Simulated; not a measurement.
# Al4W: relaxation and properties

Aim: for Al4W, find the equilibrium cell, compute bands, density of states and charges and compare with the cell as listed.

Computed with an electronic-structure code (DFT PBE, scalar-relativistic, plane waves, PAW, unless a step's input says otherwise).

## Step 1: The structure to begin with

The structure is monoclinic, space group Cm (No. 8). The conventional cell has a = 5.238 Å, b = 17.684 Å, c = 5.199 Å, α = 90.00°, β = 99.70°, γ = 90.00°. Al (site symmetry m) has 7 Al at 2.67 to 3.00 Å and 4 W at 2.69 to 2.82 Å as nearest neighbours. Al (site symmetry m) has 9 Al at 2.64 to 3.16 Å and 4 W at 2.68 to 2.81 Å as nearest neighbours. Al (site symmetry 1) has 2 W at 2.54 to 2.55 Å and 6 Al at 2.72 to 2.85 Å as nearest neighbours. Al (site symmetry 1) has 3 W at 2.63 to 2.73 Å and 8 Al at 2.64 to 3.08 Å as nearest neighbours. Al (site symmetry 1) has 3 W at 2.66 to 2.74 Å and 10 Al at 2.67 to 3.32 Å as nearest neighbours. Around Al (site symmetry 1) lie 8 Al at 2.66 to 2.94 Å and 2 W at 2.73 to 2.79 Å. Around Al (site symmetry 1) lie 8 Al at 2.62 to 2.85 Å and 2 W at 2.70 to 2.77 Å. Around W (site symmetry m) lie 10 Al at 2.55 to 2.81 Å. Only part of the 9 independent sites is listed.

Structure file:

```xyz
15
Lattice="2.6188 -8.8419 0.0000 2.6188 8.8419 0.0000 -0.8758 0.0000 5.1243" Properties=species:S:1:pos:R:3 pbc="T T T"
Al    4.0429    0.0000    2.4905
Al    1.8529    0.0000    4.3438
Al    1.5298    1.3614    1.5924
Al    1.5298   -1.3614    1.5924
Al    0.2813    2.0911    4.0181
Al    0.2813   -2.0911    4.0181
Al    4.1482    2.2033    0.9923
Al    4.1482   -2.2033    0.9923
Al    1.2473    4.1415    2.1503
Al    1.2473   -4.1415    2.1503
Al    1.6842   -4.4162    4.7576
Al    1.6842    4.4162    4.7576
W     0.0441    0.0000    0.0350
W     2.9237    2.4150    3.4333
W     2.9237   -2.4150    3.4333
```

Source of the structure: the Materials Project (structure only).

## Step 2: Probe: one point at the start

Contents of input.yaml:

```yaml
crystal:
  lattice:
    - [2.6188421338, -8.8418526535, 0.0]
    - [2.6188421338, 8.8418526535, 0.0]
    - [-0.875774481, 0.0, 5.1242561015]
  atoms:
    - { symbol: Al, position: [0.85314796, 0.85314796, 0.48601672] }
    - { symbol: Al, position: [0.49551232, 0.49551232, 0.84769857] }
    - { symbol: Al, position: [0.26704419, 0.42101877, 0.31074862] }
    - { symbol: Al, position: [0.42101877, 0.26704419, 0.31074862] }
    - { symbol: Al, position: [0.0665712, 0.30307152, 0.784129] }
    - { symbol: Al, position: [0.30307152, 0.0665712, 0.784129] }
    - { symbol: Al, position: [0.69976736, 0.9489604, 0.19364318] }
    - { symbol: Al, position: [0.9489604, 0.69976736, 0.19364318] }
    - { symbol: Al, position: [0.07410418, 0.54249637, 0.41963281] }
    - { symbol: Al, position: [0.54249637, 0.07410418, 0.41963281] }
    - { symbol: Al, position: [0.72653751, 0.22706686, 0.92843811] }
    - { symbol: Al, position: [0.22706686, 0.72653751, 0.92843811] }
    - { symbol: W, position: [0.0095602, 0.0095602, 0.00682451] }
    - { symbol: W, position: [0.53366471, 0.80679383, 0.67000999] }
    - { symbol: W, position: [0.80679383, 0.53366471, 0.67000999] }
basis:
  ecutwfc: 420
kpoints:
  mp_grid: { grid: [4, 4, 4] }
hamiltonian:
  xc: pbe
scf:
  occupations: { method: gaussian, width: 0.1 }
output:
  forces: true
  stress: true
  eigenvalues: true
```

Started as:

```console
$ dft run input.yaml --threads 4 --pin off --max-ram 9216MiB --backend cpu --events-out ev --progress --plain --runs-dir out
```

Output, cut to the lines that bear on the results:

```text
[...]
SCF converged after 6 iterations
Free energy (F): -37606.657852 eV
[...]
E sigma→0 (E₀):  -37606.642929 eV
Entropy (-TS):   -0.029845 eV (-1.990 meV/atom)
Fermi energy:    10.654630 eV
[...]
--- Forces (eV/Å), atoms counted from 1 ---
  atom   1  Al     0.02065152     0.00000000    -0.00105699
  atom   2  Al    -0.00897979     0.00000000    -0.03856294
  atom   3  Al    -0.01003958     0.02514668    -0.00924217
  atom   4  Al    -0.01003958    -0.02514668    -0.00924217
  atom   5  Al     0.02643146     0.07305218    -0.01458932
  atom   6  Al     0.02643146    -0.07305218    -0.01458932
  atom   7  Al    -0.03176262     0.04851056     0.03849238
  atom   8  Al    -0.03176262    -0.04851056     0.03849238
[...]
--- Stress (GPa, compression-positive) ---
        3.059818       0.000000      -0.179709
        0.000000       3.046941       0.000000
       -0.179709       0.000000       2.625585
  P = ⅓ Tr σ = 2.9108 GPa (29.108 kbar)
--- Band table (eV; the first three rows and the last of 24) ---
[...]
```

Run time: 6.2 s. Hardware: 4 threads of Arm Neoverse V1, shared host; peak memory 0.73 GiB.

Read-out: pressure 2.9 GPa, largest force 0.11 eV/Å, gap on this mesh none (metal). The gap decides the next run's mesh: 8×8×8 points.

(Continued in part 2 of 4.)
